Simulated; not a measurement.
Runs of the program on Ge2Sb2Te5. The structure is trigonal, space group P-3m1 (No. 164). Conventional cell: a = 4.294 Å, b = 4.294 Å, c = 17.101 Å, α = 90.00°, β = 90.00°, γ = 120.00°. Around Te (site symmetry 3m) lie 3 Sb at 3.01 Å. Around Te (site symmetry 3m) lie 3 Ge at 3.00 Å and 3 Sb at 3.20 Å. Around Te (site symmetry -3m) lie 6 Ge at 3.04 Å. Sb (site symmetry 3m) is surrounded by 6 Te at 3.01 to 3.20 Å. Ge (site symmetry 3m) has 6 Te at 3.00 to 3.04 Å as nearest neighbours. The cell comes from a database or a generator and needn't be the stable form of this composition.

```csv
task,level,cell,k mesh,points for each segment of the path,gap on the mesh (eV),pressure (GPa),relaxed volume (Å³/atom),largest force (eV/Å)
relaxation of cell and atoms,BLYP,relaxed,7 × 7 × 2,-,0.88,0.0,42.65,-
band structure,revPBE,as given,7 × 7 × 2,10,0.27,1.3,-,(b)
relaxation of cell and atoms,RPBE,relaxed,7 × 7 × 2,-,(a),0.0,36.30,-
relaxation of cell and atoms,PBEsol,relaxed,5 × 5 × 2,-,0.24,0.0,29.11,-
band structure,BLYP,as given,7 × 7 × 2,10,0.30,4.3,-,0.10
relaxation of cell and atoms,revPBE,relaxed,7 × 7 × 2,-,0.83,0.0,36.86,0.01
```

Alike in all rows: potentials or basis built-in PAW; no spin polarisation; cutoff (eV) 420; smearing fermi-dirac 0.05 eV.

Question: Fill in the values left out.

Answer: (a) 0.84; (b) 0.09.

Caveats: spin-orbit coupling is left out, which moves the levels of the heavy elements; the PAW data sets come from PBE, with cores solved anew for the run's functional, which leaves a small shift of forces and pressure; odd divisions of the mesh miss points on the zone boundary, where band edges often lie, so the gap on the mesh can be too wide (some runs); the plane-wave basis is chosen anew once the cell has moved, so the energies of steps on either side of that aren't comparable (some runs); the volume moved by over 15 % (some runs); this functional lacks dispersion, which binds the layers, so the pressure and a relaxed spacing across them are unreliable (some runs).

A k mesh can miss the band edges, and the runs leave out spin-orbit coupling on Ge, Sb, Te.

Runs at the PBE level aren't shown here.

Wall time of the runs with 9 atoms in the input: PBEsol cell relaxation, 24 s; BLYP band structure, 27 s; revPBE band structure, 40 s; revPBE cell relaxation, 1.8 min; RPBE cell relaxation, 3.1 min; BLYP cell relaxation, 3.5 min. They ran on 4 threads of various Arm Neoverse and Intel Xeon processors. Launch command: `dft run input.yaml --threads 4 --pin off --max-ram 11264MiB --backend cpu --events-out ev --progress --plain --runs-dir out`. This isn't a like-for-like benchmark. The hosts were shared, so the times are rough. The program was a development build.
